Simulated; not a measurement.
# Ta2N: Se on a N site

What does Se on a N site do to the electrons of Ta2N (P-3m1 host)? The defect is relaxed in a supercell and its densities are compared with the perfect crystal's.

Computed with an electronic-structure code (DFT PBE, scalar-relativistic, plane waves, PAW, unless a step's input says otherwise).

### Step 1. The starting structure

Symmetry: P-3m1, No. 164, trigonal system. Conventional cell: a = 3.113 Å, b = 3.113 Å, c = 4.870 Å, α = 90.00°, β = 90.00°, γ = 120.00°. Ta (site symmetry 3m) has 3 N at 2.18 Å in its first shell of neighbours. N (site symmetry -3m) has 6 Ta at 2.18 Å in its first shell of neighbours.

As a file:

```cif
data_structure
_symmetry_space_group_name_H-M 'P 1'
_symmetry_Int_Tables_number 1
_cell_length_a 9.3386
_cell_length_b 9.3386
_cell_length_c 9.7397
_cell_angle_alpha 90.000
_cell_angle_beta 90.000
_cell_angle_gamma 120.000
_cell_volume 735.59
loop_
_atom_site_label
_atom_site_type_symbol
_atom_site_fract_x
_atom_site_fract_y
_atom_site_fract_z
_atom_site_occupancy
Ta1 Ta 0.22222 0.11111 0.37264 1
Ta2 Ta 0.22222 0.11111 0.87264 1
Ta3 Ta 0.22222 0.44444 0.37264 1
Ta4 Ta 0.22222 0.44444 0.87264 1
Ta5 Ta 0.22222 0.77778 0.37264 1
Ta6 Ta 0.22222 0.77778 0.87264 1
Ta7 Ta 0.55556 0.11111 0.37264 1
Ta8 Ta 0.55556 0.11111 0.87264 1
Ta9 Ta 0.55556 0.44444 0.37264 1
Ta10 Ta 0.55556 0.44444 0.87264 1
Ta11 Ta 0.55556 0.77778 0.37264 1
Ta12 Ta 0.55556 0.77778 0.87264 1
Ta13 Ta 0.88889 0.11111 0.37264 1
Ta14 Ta 0.88889 0.11111 0.87264 1
Ta15 Ta 0.88889 0.44444 0.37264 1
Ta16 Ta 0.88889 0.44444 0.87264 1
Ta17 Ta 0.88889 0.77778 0.37264 1
Ta18 Ta 0.88889 0.77778 0.87264 1
Ta19 Ta 0.11111 0.22222 0.12736 1
Ta20 Ta 0.11111 0.22222 0.62736 1
Ta21 Ta 0.11111 0.55556 0.12736 1
Ta22 Ta 0.11111 0.55556 0.62736 1
Ta23 Ta 0.11111 0.88889 0.12736 1
Ta24 Ta 0.11111 0.88889 0.62736 1
Ta25 Ta 0.44444 0.22222 0.12736 1
Ta26 Ta 0.44444 0.22222 0.62736 1
Ta27 Ta 0.44444 0.55556 0.12736 1
Ta28 Ta 0.44444 0.55556 0.62736 1
Ta29 Ta 0.44444 0.88889 0.12736 1
Ta30 Ta 0.44444 0.88889 0.62736 1
Ta31 Ta 0.77778 0.22222 0.12736 1
Ta32 Ta 0.77778 0.22222 0.62736 1
Ta33 Ta 0.77778 0.55556 0.12736 1
Ta34 Ta 0.77778 0.55556 0.62736 1
Ta35 Ta 0.77778 0.88889 0.12736 1
Ta36 Ta 0.77778 0.88889 0.62736 1
N1 N 0.00000 0.00000 0.00000 1
N2 N 0.00000 0.00000 0.50000 1
N3 N 0.00000 0.33333 0.00000 1
N4 N 0.00000 0.33333 0.50000 1
N5 N 0.00000 0.66667 0.00000 1
N6 N 0.00000 0.66667 0.50000 1
N7 N 0.33333 0.00000 0.00000 1
N8 N 0.33333 0.00000 0.50000 1
N9 N 0.33333 0.33333 0.00000 1
N10 N 0.33333 0.33333 0.50000 1
N11 N 0.33333 0.66667 0.00000 1
N12 N 0.33333 0.66667 0.50000 1
N13 N 0.66667 0.00000 0.00000 1
N14 N 0.66667 0.00000 0.50000 1
N15 N 0.66667 0.33333 0.00000 1
N16 N 0.66667 0.33333 0.50000 1
N17 N 0.66667 0.66667 0.00000 1
N18 N 0.66667 0.66667 0.50000 1
```

The runs take a perfect supercell of 54 atoms; the defect goes to fractional position (0.000, 0.000, 0.000).

### Step 2. The perfect supercell

File input.yaml:

```yaml
crystal:
  lattice:
    - [9.338585, 0.0, 0.0]
    - [-4.669292, 8.087451, 0.0]
    - [0.0, 0.0, 9.739682]
  atoms:
    - { symbol: Ta, position: [0.222222, 0.111111, 0.372644] }
    - { symbol: Ta, position: [0.222222, 0.111111, 0.872644] }
    - { symbol: Ta, position: [0.222222, 0.444444, 0.372644] }
    - { symbol: Ta, position: [0.222222, 0.444444, 0.872644] }
    - { symbol: Ta, position: [0.222222, 0.777778, 0.372644] }
    - { symbol: Ta, position: [0.222222, 0.777778, 0.872644] }
    - { symbol: Ta, position: [0.555556, 0.111111, 0.372644] }
    - { symbol: Ta, position: [0.555556, 0.111111, 0.872644] }
    - { symbol: Ta, position: [0.555556, 0.444444, 0.372644] }
    - { symbol: Ta, position: [0.555556, 0.444444, 0.872644] }
    - { symbol: Ta, position: [0.555556, 0.777778, 0.372644] }
    - { symbol: Ta, position: [0.555556, 0.777778, 0.872644] }
    - { symbol: Ta, position: [0.888889, 0.111111, 0.372644] }
    - { symbol: Ta, position: [0.888889, 0.111111, 0.872644] }
    - { symbol: Ta, position: [0.888889, 0.444444, 0.372644] }
    - { symbol: Ta, position: [0.888889, 0.444444, 0.872644] }
    - { symbol: Ta, position: [0.888889, 0.777778, 0.372644] }
    - { symbol: Ta, position: [0.888889, 0.777778, 0.872644] }
    - { symbol: Ta, position: [0.111111, 0.222222, 0.127356] }
    - { symbol: Ta, position: [0.111111, 0.222222, 0.627356] }
    - { symbol: Ta, position: [0.111111, 0.555556, 0.127356] }
    - { symbol: Ta, position: [0.111111, 0.555556, 0.627356] }
    - { symbol: Ta, position: [0.111111, 0.888889, 0.127356] }
    - { symbol: Ta, position: [0.111111, 0.888889, 0.627356] }
    - { symbol: Ta, position: [0.444444, 0.222222, 0.127356] }
    - { symbol: Ta, position: [0.444444, 0.222222, 0.627356] }
    - { symbol: Ta, position: [0.444444, 0.555556, 0.127356] }
    - { symbol: Ta, position: [0.444444, 0.555556, 0.627356] }
    - { symbol: Ta, position: [0.444444, 0.888889, 0.127356] }
    - { symbol: Ta, position: [0.444444, 0.888889, 0.627356] }
    - { symbol: Ta, position: [0.777778, 0.222222, 0.127356] }
    - { symbol: Ta, position: [0.777778, 0.222222, 0.627356] }
    - { symbol: Ta, position: [0.777778, 0.555556, 0.127356] }
    - { symbol: Ta, position: [0.777778, 0.555556, 0.627356] }
    - { symbol: Ta, position: [0.777778, 0.888889, 0.127356] }
    - { symbol: Ta, position: [0.777778, 0.888889, 0.627356] }
    - { symbol: "N", position: [0.0, 0.0, 0.0] }
    - { symbol: "N", position: [0.0, 0.0, 0.5] }
    - { symbol: "N", position: [0.0, 0.333333, 0.0] }
    - { symbol: "N", position: [0.0, 0.333333, 0.5] }
    - { symbol: "N", position: [0.0, 0.666667, 0.0] }
    - { symbol: "N", position: [0.0, 0.666667, 0.5] }
    - { symbol: "N", position: [0.333333, 0.0, 0.0] }
    - { symbol: "N", position: [0.333333, 0.0, 0.5] }
    - { symbol: "N", position: [0.333333, 0.333333, 0.0] }
    - { symbol: "N", position: [0.333333, 0.333333, 0.5] }
    - { symbol: "N", position: [0.333333, 0.666667, 0.0] }
    - { symbol: "N", position: [0.333333, 0.666667, 0.5] }
    - { symbol: "N", position: [0.666667, 0.0, 0.0] }
    - { symbol: "N", position: [0.666667, 0.0, 0.5] }
    - { symbol: "N", position: [0.666667, 0.333333, 0.0] }
    - { symbol: "N", position: [0.666667, 0.333333, 0.5] }
    - { symbol: "N", position: [0.666667, 0.666667, 0.0] }
    - { symbol: "N", position: [0.666667, 0.666667, 0.5] }
basis:
  ecutwfc: 420
  fft_grid_basis: typed
kpoints:
  mp_grid: { grid: [3, 3, 1] }
hamiltonian:
  xc: pbe
  pseudopotentials: { kind: paw }
scf:
  occupations: { method: gaussian, width: 0.05 }
output:
  forces: true
  stress: false
  eigenvalues: true
  bader: false
  write_density: true
  volumetric_format: npy
```

Run with:

```sh
> dft run input.yaml --threads 8 --pin off --max-ram 16384MiB --backend cpu --events-out ev --progress --plain --runs-dir out
```

Standard output, cut to the lines that bear on the results:

```text
Warning: the atoms were moved onto the symmetric positions of the space group found under crystal.symmetry.tolerance 1.0e-5 (fractional; no operation is sought that the atoms, as they stand in a round, miss by more than twice it, and no atom is moved by as much as it), and the run uses [...]
Warning: RAYON_NUM_THREADS=8 ignored (pool sized by the plan → 8); use --threads N
[...]
Pseudopotentials: kind: paw
Pseudopotential: Ta, paw, valence charge 13, recommended cutoff 420 eV (normal), Ta.paw
Pseudopotential: N, paw, valence charge 5, recommended cutoff 420 eV (normal), N.paw
Functional definition: PBE
[...]
Crystal: 54 atoms, lattice volume = 735.593 Å³
Basis set: ecut = 420 eV, 14385 PW (Γ), exchange–correlation on 128×128×144 points (8 copies of the dense FFT grid, shifted against one another)
[...]
SCF iter   7: F=-364517.021978 eV  HF=-364517.021978 eV  |F-HF|=2.44e-9  |Δ(HF+E_count)|=   1.98e-8  Δρ=9.22e-7  dr2=6.48e-9  ethr=1.79e-11  ⟨swp⟩=11.0  Hψ=4226  notcnv=0
[...]
SCF converged after 7 iterations
Free energy (F): -364517.021978 eV
[...]
E sigma→0 (E₀):  -364516.999262 eV
Entropy (-TS):   -0.045433 eV (-0.841 meV/atom)
Fermi energy:    19.531838 eV
[...]
--- Forces (eV/Å), atoms counted from 1 ---
  atom   1  Ta    -0.00000000     0.00000000    -0.10184035
  atom   2  Ta    -0.00000000     0.00000000    -0.10184035
  atom   3  Ta     0.00000000     0.00000000    -0.10184035
  atom   4  Ta    -0.00000000     0.00000000    -0.10184035
  atom   5  Ta    -0.00000000     0.00000000    -0.10184035
  atom   6  Ta    -0.00000000     0.00000000    -0.10184035
  atom   7  Ta    -0.00000000     0.00000000    -0.10184035
  atom   8  Ta     0.00000000     0.00000000    -0.10184035
[...]
--- Band table (eV) ---
[...]
```

Run time: 2.3 s. Hardware: 8 threads of AMD EPYC 9R45 (Zen 5), shared host; peak memory 3.5 GiB.

### Step 3. Relaxing the defect cell

Atoms within 3.2 Å of the site are nudged at random by about 0.03 Å, and the nearest get small starting moments, so that symmetry and spin can break.

File input.yaml:

```yaml
crystal:
  lattice:
    - [9.338585, 0.0, 0.0]
    - [-4.669292, 8.087451, 0.0]
    - [0.0, 0.0, 9.739682]
  atoms:
    - { symbol: Ta, position: [0.222222, 0.111111, 0.372644] }
    - { symbol: Ta, position: [0.2258008916, 0.112751234, 0.8740391942], spin: 0.5 }
    - { symbol: Ta, position: [0.222222, 0.444444, 0.372644] }
    - { symbol: Ta, position: [0.222222, 0.444444, 0.872644] }
    - { symbol: Ta, position: [0.222222, 0.777778, 0.372644] }
    - { symbol: Ta, position: [0.222222, 0.777778, 0.872644] }
    - { symbol: Ta, position: [0.555556, 0.111111, 0.372644] }
    - { symbol: Ta, position: [0.555556, 0.111111, 0.872644] }
    - { symbol: Ta, position: [0.555556, 0.444444, 0.372644] }
    - { symbol: Ta, position: [0.555556, 0.444444, 0.872644] }
    - { symbol: Ta, position: [0.555556, 0.777778, 0.372644] }
    - { symbol: Ta, position: [0.555556, 0.777778, 0.872644] }
    - { symbol: Ta, position: [0.888889, 0.111111, 0.372644] }
    - { symbol: Ta, position: [0.888575309, 0.1085827529, 0.8719198947], spin: 0.5 }
    - { symbol: Ta, position: [0.888889, 0.444444, 0.372644] }
    - { symbol: Ta, position: [0.888889, 0.444444, 0.872644] }
    - { symbol: Ta, position: [0.888889, 0.777778, 0.372644] }
    - { symbol: Ta, position: [0.8885940729, 0.7732696689, 0.8711850464], spin: 0.5 }
    - { symbol: Ta, position: [0.1109810475, 0.2207406082, 0.1259244954], spin: 0.5 }
    - { symbol: Ta, position: [0.111111, 0.222222, 0.627356] }
    - { symbol: Ta, position: [0.111111, 0.555556, 0.127356] }
    - { symbol: Ta, position: [0.111111, 0.555556, 0.627356] }
    - { symbol: Ta, position: [0.107307779, 0.8841037689, 0.1283222016], spin: 0.5 }
    - { symbol: Ta, position: [0.111111, 0.888889, 0.627356] }
    - { symbol: Ta, position: [0.444444, 0.222222, 0.127356] }
    - { symbol: Ta, position: [0.444444, 0.222222, 0.627356] }
    - { symbol: Ta, position: [0.444444, 0.555556, 0.127356] }
    - { symbol: Ta, position: [0.444444, 0.555556, 0.627356] }
    - { symbol: Ta, position: [0.444444, 0.888889, 0.127356] }
    - { symbol: Ta, position: [0.444444, 0.888889, 0.627356] }
    - { symbol: Ta, position: [0.777778, 0.222222, 0.127356] }
    - { symbol: Ta, position: [0.777778, 0.222222, 0.627356] }
    - { symbol: Ta, position: [0.777778, 0.555556, 0.127356] }
    - { symbol: Ta, position: [0.777778, 0.555556, 0.627356] }
    - { symbol: Ta, position: [0.7834103542, 0.890968855, 0.1281467178], spin: 0.5 }
    - { symbol: Ta, position: [0.777778, 0.888889, 0.627356] }
    - { symbol: Se, position: [-0.002628109, 0.0047901304, -0.0069710774], spin: 0.5 }
    - { symbol: "N", position: [0.0, 0.0, 0.5] }
    - { symbol: "N", position: [0.0032547184, 0.3320389154, -0.0037394113] }
    - { symbol: "N", position: [0.0, 0.333333, 0.5] }
    - { symbol: "N", position: [0.0037633693, 0.6687326766, 0.0028241632] }
    - { symbol: "N", position: [0.0, 0.666667, 0.5] }
    - { symbol: "N", position: [0.3321857977, 0.0011065376, -0.0015516929] }
    - { symbol: "N", position: [0.333333, 0.0, 0.5] }
    - { symbol: "N", position: [0.3348301519, 0.3387811865, 0.0008282374] }
    - { symbol: "N", position: [0.333333, 0.333333, 0.5] }
    - { symbol: "N", position: [0.333333, 0.666667, 0.0] }
    - { symbol: "N", position: [0.333333, 0.666667, 0.5] }
    - { symbol: "N", position: [0.6671791263, -0.0027161618, -0.0033490006] }
    - { symbol: "N", position: [0.666667, 0.0, 0.5] }
    - { symbol: "N", position: [0.666667, 0.333333, 0.0] }
    - { symbol: "N", position: [0.666667, 0.333333, 0.5] }
    - { symbol: "N", position: [0.6715192595, 0.666488467, 0.0087467976] }
    - { symbol: "N", position: [0.666667, 0.666667, 0.5] }
magnetization:
  spin_polarized: true
basis:
  ecutwfc: 420
  fft_grid_basis: typed
kpoints:
  mp_grid: { grid: [3, 3, 1] }
hamiltonian:
  xc: pbe
  pseudopotentials: { kind: paw }
scf:
  occupations: { method: gaussian, width: 0.05 }
output:
  forces: true
  stress: false
  eigenvalues: false
  bader: false
  write_density: false
  volumetric_format: npy
  populations: true
relax:
  adjacent_minimum: "off"
  max_steps: 30
  f_tol: 0.05
```

Run with:

```sh
> dft run input.yaml --threads 8 --pin off --max-ram 16384MiB --backend cpu --events-out ev --progress --plain --runs-dir out
```

Standard output:

```text
settings of this run that can trade accuracy for cost: output.eigenvalues: false. Do not mix this run's numbers with those of runs without the same settings; the input reference describes each key
Warning: RAYON_NUM_THREADS=8 ignored (pool sized by the plan → 8); use --threads N
Engine: dft, x86_64-unknown-linux-gnu
[... 2 set-up lines as earlier in the session ...]
Pseudopotential: Se, paw, valence charge 16, recommended cutoff 420 eV (normal), Se.paw
[... 2 set-up lines as earlier in the session ...]
  parameter kappa = 0.804
  parameter beta = 0.06672455060314922
  exchange = pbe_x(kappa = kappa, mu = beta*pi^2/3)
  correlation = pbe_c(beta = beta)
Crystal: 54 atoms, lattice volume = 735.593 Å³
Basis set: ecut = 420 eV, 14385 PW (Γ), exchange–correlation on 128×128×144 points (8 copies of the dense FFT grid, shifted against one another)
Bands: 344, of which v1, the nominal top of the filled ones, is band 285 counted from 1 (284 counted from 0)
Symmetry: 1 space group operations
Space group: P1 (ITA 1), of the structure as read, at distance tolerance 9.0e-5 Å
Magnetic group: BNS 1.1 (UNI 1), of the structure as read, at distance tolerance 9.0e-5 Å
k-points: 5 of 9 (time reversal used)
Non-local potential: Ta, projectors of the file, l = 0: 3, l = 1: 2, l = 2: 2, l = 3: 1
Non-local potential: Se, projectors of the file, l = 0: 2, l = 1: 2, l = 2: 3, l = 3: 1
Non-local potential: N, projectors of the file, l = 0: 2, l = 1: 2, l = 2: 1
PAW form: soft (Blöchl's): semilocal exchange-correlation on the pseudo side does not see the compensation charge
PAW one-centre angular grid: Ta, 590 points (default); XC on 64 Gauss nodes
PAW one-centre angular grid: Se, 590 points (default); XC on 64 Gauss nodes
PAW one-centre angular grid: N, 110 points (default); XC on 64 Gauss nodes
Initial density: superposition of atomic densities (chi_scale 0.1, normalization cell, long waves kept (reshape's long-wave potential 0.05 eV rms))
Starting moments: Σ|m| = 3.5 μB on 7 of 54 sites
Initial wavefunctions: pseudopotential atomic-orbital guess
Functional: x = pbe(κ = 0.804, μ = 0.2195149727645171), c = pbe(β = 0.06672455060314922)
SCF iter   1: F=—  HF=-369604.311737 eV  |F-HF|=—  |Δ(HF+E_count)|=         —  Δρ=3.02e-2 (↑3.02e-2 ↓2.84e-2)  dr2=7.10e1  dr2_m=1.49e-1  M=1.318 μB ∫|m|=1.663 μB  β_m=0.30  ethr=3.10e-3  ⟨swp⟩=5.0  Hψ=13201  notcnv=0  defer=19
Mixer restart at iter 1: flushing history
preconditioner: auto → Kerker (q_TF=auto, 2.614 Å⁻¹)  [metal: Δε(μ)=0.015 eV  Ē_g=7.671 eV  σ=0.050 eV  W_gap=0.17  n_scr=212 (ndim 8)  ℏωp=22.5 eV  f_vac=0.000  D(μ)=29.28/eV (n_scr^D=224)]
spin=Collinear: Kerker preconditioning applied to the charge; magnetization (m = ρ↑ − ρ↓) channel mixes plain (no charge-response kernel on spin).
SCF iter   2: F=—  HF=-369599.209554 eV  |F-HF|=—  |Δ(HF+E_count)|=    5.10e0  Δρ=2.26e-2 (↑2.26e-2 ↓2.15e-2)  dr2=4.17e1  dr2_m=8.67e-2  M=1.128 μB ∫|m|=1.457 μB  β_m=0.65  ethr=3.10e-3  ⟨swp⟩=2.0  Hψ=4044  notcnv=0  defer=510
SCF iter   3: F=—  HF=-369592.496552 eV  |F-HF|=—  |Δ(HF+E_count)|=    6.71e0  Δρ=5.26e-3 (↑4.83e-3 ↓5.26e-3)  dr2=2.64e0  dr2_m=3.48e-3  M=0.286 μB ∫|m|=0.514 μB  β_m=0.65  ethr=3.10e-3  ⟨swp⟩=3.0  Hψ=6088  notcnv=0  defer=512
SCF iter   4: F=—  HF=-369592.025987 eV  |F-HF|=—  |Δ(HF+E_count)|=   4.71e-1  Δρ=2.17e-3 (↑2.17e-3 ↓2.15e-3)  dr2=3.95e-1  dr2_m=8.93e-4  M=0.140 μB ∫|m|=0.271 μB  β_m=0.83  ethr=4.64e-4  ⟨swp⟩=4.1  Hψ=5499  notcnv=0  defer=506
SCF iter   5: F=—  HF=-369591.980088 eV  |F-HF|=—  |Δ(HF+E_count)|=   4.59e-2  Δρ=7.25e-4 (↑7.25e-4 ↓6.58e-4)  dr2=2.90e-2  dr2_m=4.09e-5  M=0.037 μB ∫|m|=0.067 μB  β_m=0.91  ethr=6.94e-5  ⟨swp⟩=2.1  Hψ=4721  notcnv=0  defer=506
SCF iter   6: F=—  HF=-369591.991447 eV  |F-HF|=—  |Δ(HF+E_count)|=         —  Δρ=2.89e-4 (↑2.89e-4 ↓2.31e-4)  dr2=7.70e-3  dr2_m=2.58e-5  M=0.017 μB ∫|m|=0.035 μB  β_m=0.91  ethr=5.10e-6  ⟨swp⟩=2.0  Hψ=4824  notcnv=0  defer=506
[... 123 lines left out ...]
    - { symbol: Ta, position: [0.44455092538262, 0.5557354238390821, 0.6303177011797774] }
    - { symbol: Ta, position: [0.4439034405600809, 0.8872526367829663, 0.12862057547366681] }
    - { symbol: Ta, position: [0.4445416083677634, 0.8885132666281503, 0.6303055462153851] }
    - { symbol: Ta, position: [0.7784413249787203, 0.22181595447999936, 0.1260255703074602] }
    - { symbol: Ta, position: [0.7764729890773908, 0.2238080706245368, 0.6234952947042135] }
    - { symbol: Ta, position: [0.778447864352066, 0.5563617815051838, 0.12607131873084407] }
    - { symbol: Ta, position: [0.7764669984246044, 0.5523184012266185, 0.623464226184339] }
    - { symbol: Ta, position: [0.7521210621768138, 0.8759411182896465, 0.1442003716220511] }
    - { symbol: Ta, position: [0.7798149445273372, 0.8897244490188986, 0.6235438975726014] }
    - { symbol: Se, position: [0.0002850499769478429, -3.548878196469616e-5, -8.046293767086072e-5] }
    - { symbol: N, position: [0.0002768315550282494, -2.695847958303516e-6, 0.4999242525460323] }
    - { symbol: N, position: [0.0002301259580775039, 0.33242822080788115, -8.458490063092257e-5] }
    - { symbol: N, position: [0.0002890782417898641, 0.33725095948333333, 0.4999251494701902] }
    - { symbol: N, position: [0.0002553947694719505, 0.6675514397503658, -6.618551733468948e-5] }
    - { symbol: N, position: [0.00029443417895858026, 0.6627388212072621, 0.4999221029802053] }
    - { symbol: N, position: [0.33272998968122264, 3.393330591871154e-6, -8.103891285958224e-5] }
    - { symbol: N, position: [0.3375339662498868, -9.2510278519667e-6, 0.49994170935226007] }
    - { symbol: N, position: [0.332711337176838, 0.3324665669807841, -3.1712228381961174e-5] }
    - { symbol: N, position: [0.33751933144946356, 0.33724903799517264, 0.49993221306187235] }
    - { symbol: N, position: [0.33360726792974366, 0.6666794776437187, -0.0001933943122344626] }
    - { symbol: N, position: [0.3336088157797691, 0.6666053670534346, 0.5042822415806981] }
    - { symbol: N, position: [0.6678107267839212, -1.936173712238455e-5, -8.46041142404644e-5] }
    - { symbol: N, position: [0.6630288228569577, -7.773018696770528e-6, 0.4999337643477385] }
    - { symbol: N, position: [0.6669225757934891, 0.33334446542498064, 6.877728324170255e-5] }
    - { symbol: N, position: [0.6669456360784536, 0.33330254119503766, 0.4955950891375462] }
    - { symbol: N, position: [0.6678272575025528, 0.6675711128728753, -3.8901654507589984e-5] }
    - { symbol: N, position: [0.6630254015765853, 0.6627410040161364, 0.4999361803967645] }
--- Löwdin populations: 54 sites ---
  site symbol       q [e]    m [muB]
     0     Ta     12.5757     0.0000
     1     Ta     12.6914    -0.0000
     2     Ta     12.5622     0.0000
     3     Ta     12.5389     0.0000
     4     Ta     12.5623     0.0000
     5     Ta     12.5389     0.0000
     6     Ta     12.5462    -0.0000
     7     Ta     12.5715     0.0000
     8     Ta     12.5464    -0.0000
     9     Ta     12.5716     0.0000
    10     Ta     12.5623     0.0000
    11     Ta     12.5388     0.0000
    12     Ta     12.5758     0.0000
    13     Ta     12.6913     0.0000
    14     Ta     12.5462    -0.0000
    15     Ta     12.5715     0.0000
    16     Ta     12.5758     0.0000
    17     Ta     12.6913     0.0000
    18     Ta     12.6913     0.0000
    19     Ta     12.5757     0.0000
    20     Ta     12.5716     0.0000
    21     Ta     12.5463    -0.0000
    22     Ta     12.6913    -0.0000
    23     Ta     12.5758     0.0000
    24     Ta     12.5389     0.0000
    25     Ta     12.5622     0.0000
    26     Ta     12.5714     0.0000
    27     Ta     12.5461    -0.0000
    28     Ta     12.5715     0.0000
    29     Ta     12.5464    -0.0000
    30     Ta     12.5389     0.0000
    31     Ta     12.5623     0.0000
    32     Ta     12.5389     0.0000
    33     Ta     12.5623     0.0000
    34     Ta     12.6913     0.0000
    35     Ta     12.5757     0.0000
    36     Se     15.8878     0.0000
    37      N      5.6422    -0.0000
    38      N      5.6849    -0.0000
    39      N      5.6719    -0.0000
    40      N      5.6850    -0.0000
    41      N      5.6718    -0.0000
    42      N      5.6850    -0.0000
    43      N      5.6718    -0.0000
    44      N      5.6849    -0.0000
    45      N      5.6719    -0.0000
    46      N      5.6676    -0.0000
    47      N      5.6623    -0.0000
    48      N      5.6850    -0.0000
    49      N      5.6720    -0.0000
    50      N      5.6675    -0.0000
    51      N      5.6623    -0.0000
    52      N      5.6850    -0.0000
    53      N      5.6718    -0.0000
  spilling = 0.006596 (of n_electrons = 569.000000)
settings of this run that can trade accuracy for cost: output.eigenvalues: false. Do not mix this run's numbers with those of runs without the same settings; the input reference describes each key
```

Wall time 92 s (8 threads of AMD EPYC 9R45 (Zen 5), shared host); peak memory 8.6 GiB.

| step | energy from step 1 (eV) | largest force component (eV/Å) |
| --- | --- | --- |
| 1 | 0.000 | 7.694 |
| 2 | -4.162 | 1.786 |
| 3 | -4.829 | 0.702 |
| 4 | -5.101 | 0.112 |
| 5 | -5.107 | 0.023 |

(Continued in part 2 of 3.)
